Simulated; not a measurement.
**AlNi: tests of the settings**

The task, for AlNi: relax the cell with several choices of cutoff.

Program: an electronic-structure code. Level of theory: DFT PBE, scalar-relativistic, plane waves, PAW. These are calculated values, not measurements.

### 1 The structure to begin with

It takes space group Cmmm (No. 65, orthorhombic). Conventional cell: a = 3.877 Å, b = 3.906 Å, c = 3.099 Å, α = 90.00°, β = 90.00°, γ = 90.00°. Al (site symmetry mmm) is surrounded by 8 Ni at 2.48 to 2.49 Å and 4 Al at 2.75 Å. Ni (site symmetry mmm) has 8 Al at 2.48 to 2.49 Å and 4 Ni at 2.75 Å as nearest neighbours.

Structure file:

```
CELL_PARAMETERS angstrom
1.93869 -1.95319 0.00000
1.93869 1.95319 0.00000
0.00000 0.00000 3.09943
ATOMIC_POSITIONS crystal
Al 0.00000 0.00000 0.00000
Ni 0.50000 0.50000 0.50000
```

The structure comes from the Materials Project (structure only); it is used as listed.

### 2 The base input

File input.yaml:

```yaml
crystal:
  lattice:
    - [1.938694, -1.95319015, 0.0]
    - [1.938694, 1.95319015, 0.0]
    - [0.0, 0.0, 3.0994300413]
  atoms:
    - { symbol: Al, position: [0.0, 0.0, 0.0] }
    - { symbol: Ni, position: [0.5, 0.5, 0.5] }
basis:
  ecutwfc: 420
kpoints:
  mp_grid: { grid: [16, 16, 14] }
hamiltonian:
  xc: pbe
scf:
  occupations: { method: gaussian, width: 0.1 }
output:
  forces: true
  stress: true
  eigenvalues: true
  populations: true
```

Its results, from an earlier run: -3189.2375 eV/atom at zero smearing, pressure 5.85 GPa, largest force 0.000 eV/Å, no gap on the mesh, in 6 SCF cycles and 12 s.

### 3 Relaxation, cutoff: 200 eV

input.yaml, as its differences from that of step 2:

```diff
@@ -9,3 +9,3 @@
 basis:
-  ecutwfc: 420
+  ecutwfc: 200
 kpoints:
@@ -20,2 +20,6 @@
   eigenvalues: true
-  populations: true
+relax:
+  adjacent_minimum: "off"
+  f_tol: 0.01
+  max_steps: 60
+  cell: { stress_tol: 0.05 }
```

Run with:

```bash
$ dft run input.yaml --threads 1 --pin off --max-ram 2560MiB --backend cpu --events-out ev --progress --plain --runs-dir out
```

Standard output:

```text
Warning: basis.ecutwfc = 200 eV is below the records' recommended 420 eV, and the density's cutoff is lower with it unless basis.ecutrho_ratio is high enough to keep the records' density cutoff: compare with a run at a higher cutoff
Warning: RAYON_NUM_THREADS=1 ignored (pool sized by the plan → 1); use --threads N
Engine: dft, x86_64-unknown-linux-gnu
Pseudopotentials: kind: paw
Pseudopotential: Al, paw, valence charge 3, recommended cutoff 420 eV (normal), Al.paw
Pseudopotential: Ni, paw, valence charge 18, recommended cutoff 420 eV (normal), Ni.paw
Functional definition: PBE
  parameter kappa = 0.804
  parameter beta = 0.06672455060314922
  exchange = pbe_x(kappa = kappa, mu = beta*pi^2/3)
  correlation = pbe_c(beta = beta)
Crystal: 2 atoms, lattice volume = 23.473 Å³
Basis set: ecut = 200 eV, 155 PW (Γ), exchange–correlation on 30×30×30 points (8 copies of the dense FFT grid, shifted against one another)
Bands: 15, of which v1, the nominal top of the filled ones, is band 11 counted from 1 (10 counted from 0)
Symmetry: 8 space group operations
Space group: Cmmm (ITA 65), of the structure as read, at distance tolerance 2.9e-5 Å
k-points: 584 of 3584
Non-local potential: Al, projectors of the file, l = 0: 2, l = 1: 2, l = 2: 1
Non-local potential: Ni, projectors of the file, l = 0: 3, l = 1: 2, l = 2: 3, l = 3: 1
PAW form: soft (Blöchl's): semilocal exchange-correlation on the pseudo side does not see the compensation charge
PAW one-centre angular grid: Al, 110 points (default); XC on 64 Gauss nodes
PAW one-centre angular grid: Ni, 590 points (default); XC on 64 Gauss nodes
Initial density: superposition of atomic densities (neutral atoms: chi_scale 0, normalization atom), corrected by the library's trained network
Initial wavefunctions: pseudopotential atomic-orbital guess
Functional: x = pbe(κ = 0.804, μ = 0.2195149727645171), c = pbe(β = 0.06672455060314922)
SCF iter   1: F=—  HF=-6365.165929 eV  |F-HF|=—  |Δ(HF+E_count)|=         —  Δρ=2.00e-1  dr2=3.97e0  ethr=1.77e-3  ⟨swp⟩=4.0  Hψ=38699  notcnv=0
preconditioner: auto → none  [metal: Δε(μ)=0.005 eV  Ē_g=9.428 eV  σ=0.100 eV  W_gap=0.03  n_scr=6 (ndim 8)  ℏωp=27.6 eV  f_vac=0.005  D(μ)=1.19/eV (n_scr^D=6)  sad-step TF]
SCF iter   2: F=—  HF=-6363.400250 eV  |F-HF|=—  |Δ(HF+E_count)|=    1.77e0  Δρ=3.64e-2  dr2=2.49e-1  ethr=1.77e-3  ⟨swp⟩=2.0  Hψ=22026  notcnv=0  defer=171
SCF iter   3: F=—  HF=-6363.185856 eV  |F-HF|=—  |Δ(HF+E_count)|=   2.14e-1  Δρ=2.37e-2  dr2=9.62e-2  ethr=1.18e-3  ⟨swp⟩=2.2  Hψ=18504  notcnv=0  defer=203
SCF iter   4: F=—  HF=-6363.172562 eV  |F-HF|=—  |Δ(HF+E_count)|=   1.33e-2  Δρ=2.33e-3  dr2=9.26e-4  ethr=4.58e-4  ⟨swp⟩=1.1  Hψ=8638  notcnv=0  defer=203
SCF iter   5: F=—  HF=-6363.172315 eV  |F-HF|=—  |Δ(HF+E_count)|=   2.47e-4  Δρ=2.59e-4  dr2=2.25e-5  ethr=4.41e-6  ⟨swp⟩=2.2  Hψ=13676  notcnv=0  defer=199
SCF iter   6: F=—  HF=-6363.172457 eV  |F-HF|=—  |Δ(HF+E_count)|=   1.42e-4  Δρ=3.93e-5  dr2=2.46e-7  ethr=1.07e-7  ⟨swp⟩=2.0  Hψ=10875  notcnv=0  defer=199
SCF iter   7: F=-6363.172457 eV  HF=-6363.172457 eV  |F-HF|=7.57e-10  |Δ(HF+E_count)|=   2.70e-9  Δρ=4.33e-6  dr2=1.43e-9  ethr=4.76e-10  ⟨swp⟩=5.0  Hψ=32814  notcnv=0
SCF 1 converged in 7 iterations: F = -6363.172457 eV  dr2 = 1.43e-9
relax step   1: F+E_penalty+E_count = -6363.17245682 eV  Δ(F+E_penalty+E_count) = +0.000e0 eV  max|allowed force component| = 5.784e-29 eV/Å  Δτ_max = 0.0000 Å  P = +12.279 GPa  Ω = 23.473 Å³  (7 SCF iters, dr2 threshold 1.00e-7 eV, accepted)
[... from here on, the SCF cycles and remarks between the steps are left out, and one step in 2 is shown ...]
relax step   2: F+E_penalty+E_count = -6359.98437029 eV  Δ(F+E_penalty+E_count) = +3.188e0 eV  max|allowed force component| = 1.972e-31 eV/Å  Δτ_max = 0.0000 Å  P = -76.992 GPa  Ω = 24.458 Å³  energy of the carried Pulay correction = -2.979e0 eV  (6 SCF iters, dr2 threshold 2.00e-7 eV, rejected (line search))
relax step   4: F+E_penalty+E_count = -6362.68012126 eV  Δ(F+E_penalty+E_count) = +1.063e-1 eV  max|allowed force component| = 6.311e-30 eV/Å  Δτ_max = 0.0000 Å  P = -2.500 GPa  Ω = 23.635 Å³  energy of the carried Pulay correction = -4.966e-1 eV  (6 SCF iters, dr2 threshold 2.00e-7 eV, rejected (line search))
relax step   6: F+E_penalty+E_count = -6363.19448059 eV  Δ(F+E_penalty+E_count) = -4.342e-1 eV  max|allowed force component| = 2.564e-29 eV/Å  Δτ_max = 0.0000 Å  P = +11.767 GPa  Ω = 23.609 Å³  stress off target by 1.44e1 GPa  SCF on the basis re-selected at this cell (its energy is not comparable with the rows above)  (8 SCF iters)
relax step   8: F+E_penalty+E_count = -6362.65046957 eV  Δ(F+E_penalty+E_count) = +1.532e-1 eV  max|allowed force component| = 0.000e0 eV/Å  Δτ_max = 0.0000 Å  P = -0.016 GPa  Ω = 23.788 Å³  energy of the carried Pulay correction = -5.511e-1 eV  (6 SCF iters, dr2 threshold 2.00e-7 eV, accepted)
relax step  10: F+E_penalty+E_count = -6363.18709580 eV  Δ(F+E_penalty+E_count) = -5.358e-1 eV  max|allowed force component| = 6.311e-30 eV/Å  Δτ_max = 0.0000 Å  P = +11.465 GPa  Ω = 23.788 Å³  stress off target by 1.41e1 GPa  SCF on the basis re-selected at this cell (its energy is not comparable with the rows above)  (7 SCF iters)
relax step  12: F+E_penalty+E_count = -6362.65010440 eV  Δ(F+E_penalty+E_count) = -5.626e-3 eV  max|allowed force component| = 2.485e-29 eV/Å  Δτ_max = 0.0000 Å  P = +0.004 GPa  Ω = 23.966 Å³  energy of the carried Pulay correction = -5.439e-1 eV  (6 SCF iters, dr2 threshold 2.00e-7 eV, accepted)
relax step  14: F+E_penalty+E_count = -6362.69429073 eV  Δ(F+E_penalty+E_count) = +4.897e-1 eV  max|allowed force component| = 7.950e-31 eV/Å  Δτ_max = 0.0000 Å  P = +0.093 GPa  Ω = 24.129 Å³  energy of the carried Pulay correction = -4.954e-1 eV  (6 SCF iters, dr2 threshold 2.00e-7 eV, accepted)
relax step  16: F+E_penalty+E_count = -6363.19873237 eV  Δ(F+E_penalty+E_count) = -5.090e-1 eV  max|allowed force component| = 6.311e-30 eV/Å  Δτ_max = 0.0000 Å  P = +8.982 GPa  Ω = 24.131 Å³  stress off target by 9.87e0 GPa  SCF on the basis re-selected at this cell (its energy is not comparable with the rows above)  (8 SCF iters)
relax step  18: F+E_penalty+E_count = -6362.77062378 eV  Δ(F+E_penalty+E_count) = +9.587e-3 eV  max|allowed force component| = 1.282e-29 eV/Å  Δτ_max = 0.0000 Å  P = -0.002 GPa  Ω = 24.275 Å³  energy of the carried Pulay correction = -4.322e-1 eV  (6 SCF iters, dr2 threshold 1.18e-7 eV, accepted)
relax step  20: F+E_penalty+E_count = -6362.82347620 eV  Δ(F+E_penalty+E_count) = +3.780e-1 eV  max|allowed force component| = 3.944e-31 eV/Å  Δτ_max = 0.0000 Å  P = +0.098 GPa  Ω = 24.403 Å³  energy of the carried Pulay correction = -3.813e-1 eV  (6 SCF iters, dr2 threshold 2.00e-7 eV, accepted)
relax step  22: F+E_penalty+E_count = -6363.25623167 eV  Δ(F+E_penalty+E_count) = -4.376e-1 eV  max|allowed force component| = 6.311e-30 eV/Å  Δτ_max = 0.0000 Å  P = +6.891 GPa  Ω = 24.404 Å³  stress off target by 7.31e0 GPa  SCF on the basis re-selected at this cell (its energy is not comparable with the rows above)  (8 SCF iters)
relax step  24: F+E_penalty+E_count = -6362.92359402 eV  Δ(F+E_penalty+E_count) = +2.739e-3 eV  max|allowed force component| = 6.311e-30 eV/Å  Δτ_max = 0.0000 Å  P = -0.001 GPa  Ω = 24.518 Å³  energy of the carried Pulay correction = -3.351e-1 eV  (6 SCF iters, dr2 threshold 3.20e-8 eV, accepted)
relax step  26: F+E_penalty+E_count = -6362.93500081 eV  Δ(F+E_penalty+E_count) = +3.233e-1 eV  max|allowed force component| = 6.311e-30 eV/Å  Δτ_max = 0.0000 Å  P = -0.166 GPa  Ω = 24.628 Å³  energy of the carried Pulay correction = -3.255e-1 eV  (6 SCF iters, dr2 threshold 2.00e-7 eV, accepted)
relax step  28: F+E_penalty+E_count = -6363.24914769 eV  Δ(F+E_penalty+E_count) = -3.060e-1 eV  max|allowed force component| = 1.541e-33 eV/Å  Δτ_max = 0.0000 Å  P = +6.113 GPa  Ω = 24.625 Å³  stress off target by 6.45e0 GPa  SCF on the basis re-selected at this cell (its energy is not comparable with the rows above)  (8 SCF iters)
relax step  30: F+E_penalty+E_count = -6363.24230322 eV  Δ(F+E_penalty+E_count) = -2.898e-1 eV  max|allowed force component| = 6.311e-30 eV/Å  Δτ_max = 0.0000 Å  P = +5.629 GPa  Ω = 24.727 Å³  stress off target by 6.05e0 GPa  SCF on the basis re-selected at this cell (its energy is not comparable with the rows above)  (7 SCF iters)
relax step  32: F+E_penalty+E_count = -6363.23863421 eV  Δ(F+E_penalty+E_count) = -2.726e-1 eV  max|allowed force component| = 3.944e-31 eV/Å  Δτ_max = 0.0000 Å  P = +4.873 GPa  Ω = 24.822 Å³  stress off target by 5.34e0 GPa  SCF on the basis re-selected at this cell (its energy is not comparable with the rows above)  (8 SCF iters)
relax step  34: F+E_penalty+E_count = -6362.99729379 eV  Δ(F+E_penalty+E_count) = +9.589e-4 eV  max|allowed force component| = 6.311e-30 eV/Å  Δτ_max = 0.0000 Å  P = -0.001 GPa  Ω = 24.906 Å³  energy of the carried Pulay correction = -2.427e-1 eV  (6 SCF iters, dr2 threshold 1.05e-8 eV, accepted)
relax step  36: F+E_penalty+E_count = -6363.04766515 eV  Δ(F+E_penalty+E_count) = +2.005e-1 eV  max|allowed force component| = 6.311e-30 eV/Å  Δτ_max = 0.0000 Å  P = +0.024 GPa  Ω = 24.975 Å³  energy of the carried Pulay correction = -2.014e-1 eV  (6 SCF iters, dr2 threshold 2.00e-7 eV, accepted)
relax step  38: F+E_penalty+E_count = -6363.24943243 eV  Δ(F+E_penalty+E_count) = -2.030e-1 eV  max|allowed force component| = 6.311e-30 eV/Å  Δτ_max = 0.0000 Å  P = +3.294 GPa  Ω = 24.976 Å³  stress off target by 3.70e0 GPa  SCF on the basis re-selected at this cell (its energy is not comparable with the rows above)  (8 SCF iters)
relax step  40: F+E_penalty+E_count = -6363.08375787 eV  Δ(F+E_penalty+E_count) = +3.159e-3 eV  max|allowed force component| = 3.944e-31 eV/Å  Δτ_max = 0.0000 Å  P = -0.000 GPa  Ω = 25.033 Å³  energy of the carried Pulay correction = -1.663e-1 eV  (6 SCF iters, dr2 threshold 1.40e-8 eV, accepted)
relax step  42: F+E_penalty+E_count = -6363.09928175 eV  Δ(F+E_penalty+E_count) = +1.407e-1 eV  max|allowed force component| = 6.212e-30 eV/Å  Δτ_max = 0.0000 Å  P = +0.022 GPa  Ω = 25.082 Å³  energy of the carried Pulay correction = -1.411e-1 eV  (6 SCF iters, dr2 threshold 2.00e-7 eV, accepted)
relax step  44: F+E_penalty+E_count = -6363.15865522 eV  Δ(F+E_penalty+E_count) = +9.889e-2 eV  max|allowed force component| = 3.944e-31 eV/Å  Δτ_max = 0.0000 Å  P = -0.001 GPa  Ω = 25.117 Å³  energy of the carried Pulay correction = -9.913e-2 eV  (6 SCF iters, dr2 threshold 2.00e-7 eV, accepted)
relax step  46: F+E_penalty+E_count = -6363.20852710 eV  Δ(F+E_penalty+E_count) = +6.941e-2 eV  max|allowed force component| = 6.064e-30 eV/Å  Δτ_max = 0.0000 Å  P = +0.003 GPa  Ω = 25.141 Å³  energy of the carried Pulay correction = -6.956e-2 eV  (6 SCF iters, dr2 threshold 2.00e-7 eV, accepted)
relax step  48: F+E_penalty+E_count = -6363.23435788 eV  Δ(F+E_penalty+E_count) = +5.127e-2 eV  max|allowed force component| = 6.508e-30 eV/Å  Δτ_max = 0.0000 Å  P = -0.000 GPa  Ω = 25.159 Å³  energy of the carried Pulay correction = -5.134e-2 eV  (6 SCF iters, dr2 threshold 2.00e-7 eV, accepted)
relax step  50: F+E_penalty+E_count = -6363.23383150 eV  Δ(F+E_penalty+E_count) = +4.657e-2 eV  max|allowed force component| = 6.360e-30 eV/Å  Δτ_max = 0.0000 Å  P = +0.001 GPa  Ω = 25.176 Å³  energy of the carried Pulay correction = -4.663e-2 eV  (6 SCF iters, dr2 threshold 2.00e-7 eV, accepted)
relax step  52: F+E_penalty+E_count = -6363.23399392 eV  Δ(F+E_penalty+E_count) = +4.016e-2 eV  max|allowed force component| = 6.114e-30 eV/Å  Δτ_max = 0.0000 Å  P = +0.003 GPa  Ω = 25.190 Å³  energy of the carried Pulay correction = -4.020e-2 eV  (6 SCF iters, dr2 threshold 2.00e-7 eV, accepted)
relax step  54: F+E_penalty+E_count = -6363.24289994 eV  Δ(F+E_penalty+E_count) = +3.459e-2 eV  max|allowed force component| = 5.128e-29 eV/Å  Δτ_max = 0.0000 Å  P = +0.002 GPa  Ω = 25.202 Å³  energy of the carried Pulay correction = -3.462e-2 eV  (6 SCF iters, dr2 threshold 2.00e-7 eV, accepted)
relax step  56: F+E_penalty+E_count = -6363.24056097 eV  Δ(F+E_penalty+E_count) = +3.382e-2 eV  max|allowed force component| = 2.524e-29 eV/Å  Δτ_max = 0.0000 Å  P = -0.002 GPa  Ω = 25.214 Å³  energy of the carried Pulay correction = -3.385e-2 eV  (6 SCF iters, dr2 threshold 2.00e-7 eV, accepted)
relax step  58: F+E_penalty+E_count = -6363.24340253 eV  Δ(F+E_penalty+E_count) = +3.022e-2 eV  max|allowed force component| = 6.508e-30 eV/Å  Δτ_max = 0.0000 Å  P = -0.003 GPa  Ω = 25.225 Å³  energy of the carried Pulay correction = -3.025e-2 eV  (6 SCF iters, dr2 threshold 2.00e-7 eV, accepted)
relax step  60: F+E_penalty+E_count = -6363.23787131 eV  Δ(F+E_penalty+E_count) = +3.085e-2 eV  max|allowed force component| = 4.970e-29 eV/Å  Δτ_max = 0.0000 Å  P = -0.219 GPa  Ω = 25.236 Å³  energy of the carried Pulay correction = -3.087e-2 eV  (6 SCF iters, accepted)
Step failed. What follows is not a result of the run: it is the report of the last solve that finished, which converged after 6 SCF iterations.
Free energy (F): -6363.237871 eV
Harris-Foulkes:  -6363.237871 eV  (|F-HF|=9.09e-13)
Internal energy: -6363.233681 eV  (E = F + TS)
E sigma→0 (E₀):  -6363.235776 eV
Entropy (-TS):   -0.004191 eV (-2.095 meV/atom)
Fermi energy:    12.810190 eV
--- Per-component energies (eV) ---
  E_band       = -367.100715
  E_kinetic    = 345.191494
  E_local      = -4579.116725  (includes V_loc(G=0)·N_el)
  E_nonlocal   = 688.446540
  E_hartree    = 1983.816727
  E_xc         = -128.405881
  E_vxc        = -143.265106  (∫ρ·V_xc dr)
  E_paw        = -2150.716785  (= ΣΔE_a)
  E_vpaw       = -646.032544  (= ΣTr[D̂ρ^β])
  E_aug_tail   = 0.042076  (compensation charges beyond the density's cutoff)
  E_ewald      = -2522.491126
  E_smearing   = -0.004191  (= −TS)
  E_closure    = -0.000000  (closes the sum)
  Σ components = -6363.237871   (vs F -6363.237871, Δ=0.00e0)
--- Forces (eV/Å), atoms counted from 1 ---
  atom   1  Al     0.00000000    -0.00000000     0.00000000
  atom   2  Ni     0.00000000     0.00000000     0.00000000
  max |Σ_I F_I| component: 1.03e-28 eV/Å
--- Stress (GPa, compression-positive) ---
     -455.145668      -0.000000      -0.000000
       -0.000000    -455.489220      -0.000000
       -0.000000      -0.000000    -455.742115
  P = ⅓ Tr σ = -455.4590 GPa (-4554.590 kbar)
--- Band table (eV; the first three rows and the last of 584) ---
  k-point 0: bands = ["-92.3750", "-51.8377", "-51.7758", "-51.7707", "2.2481", "9.8720", "10.1637", "11.7383", "11.7545", "11.7630", "15.9111", "19.3102", "20.2646", "20.2708", "20.9766"]
  k-point 1: bands = ["-92.3703", "-51.8275", "-51.7662", "-51.7610", "2.3245", "9.8403", "10.1788", "11.7447", "11.7477", "11.7562", "15.2455", "20.0836", "20.3529", "20.3591", "20.9814"]
  k-point 2: bands = ["-92.3843", "-51.9801", "-51.8066", "-51.8015", "2.5509", "9.6585", "10.1542", "11.4072", "11.4156", "11.7636", "13.9027", "20.5928", "20.5989", "20.9905", "21.5851"]
  k-point 583: bands = ["-92.4543", "-52.1400", "-52.1369", "-52.0766", "8.8573", "9.2020", "9.2031", "11.2530", "11.8436", "15.1344", "15.5561", "15.5715", "16.1189", "16.3136", "16.3247"]
End of that report.
Error: variable-cell relaxation did not converge after 60 `relax_step` rows, as none of its last 22 fresh-basis SCF(s) at a relaxed cell met both thresholds with a finite energy. The last misses `relax.cell.stress_tol`: largest allowed force component 6.11e-30 eV/Å (`relax.f_tol` 1.00e-2 eV/Å), stress off the target on the free part of the cell 8.16e-1 GPa (`relax.cell.stress_tol` 5.00e-2 GPa), F+E_penalty+E_count -6363.26871897 eV. The closest is row 57, whose structure comes with this error. Larger ratio of force or stress to its threshold at each such SCF whose figures are numbers: 287.717, 282.485, 250.111, 197.318, 177.426, 146.266, 139.159, 128.983, 121.044, 106.795, 88.131, 73.992, 66.525, 52.102, 42.798, 27.954, 27.019, 19.778, 19.188, 19.371, 15.214, 16.326. The dense FFT grid had 15×15×15 points at the cell where the steps before the first such SCF started and at every such SCF. After the last such SCF `relax.max_steps` ran out. If the threshold ratios fall while the rows' cell is stable, continue in a new run from this error's structure with a larger `relax.max_steps`. Ratios that fall only as the cell collapses won't converge, and for ratios that don't fall see `relax.cell`. Where this run's directory can be resumed (`checkpoint.write`), a resume goes on for up to `relax.max_steps` more
  cell:  # Å, volume = 25.2141 Å³
    - [1.9838690875560736, -1.9858578411168502, -7.510919515892909e-31]
    - [1.9838690875560736, 1.9858578411168502, -1.4726871375294152e-31]
    - [-7.1811385243983105e-31, 4.790900371336135e-31, 3.2000113637348018]
  atoms:
    - { symbol: Al, position: [2.069518377724167e-36, -2.8154028352526524e-36, 0.0] }
    - { symbol: Ni, position: [0.49999999999999994, 0.49999999999999994, 0.4999999999999999] }
```

Run time: 5.4 min. Hardware: 1 thread of Intel Xeon at 2.70GHz, shared host; peak memory 0.41 GiB.

The run did not end at a result.

(Continued in part 2 of 4.)
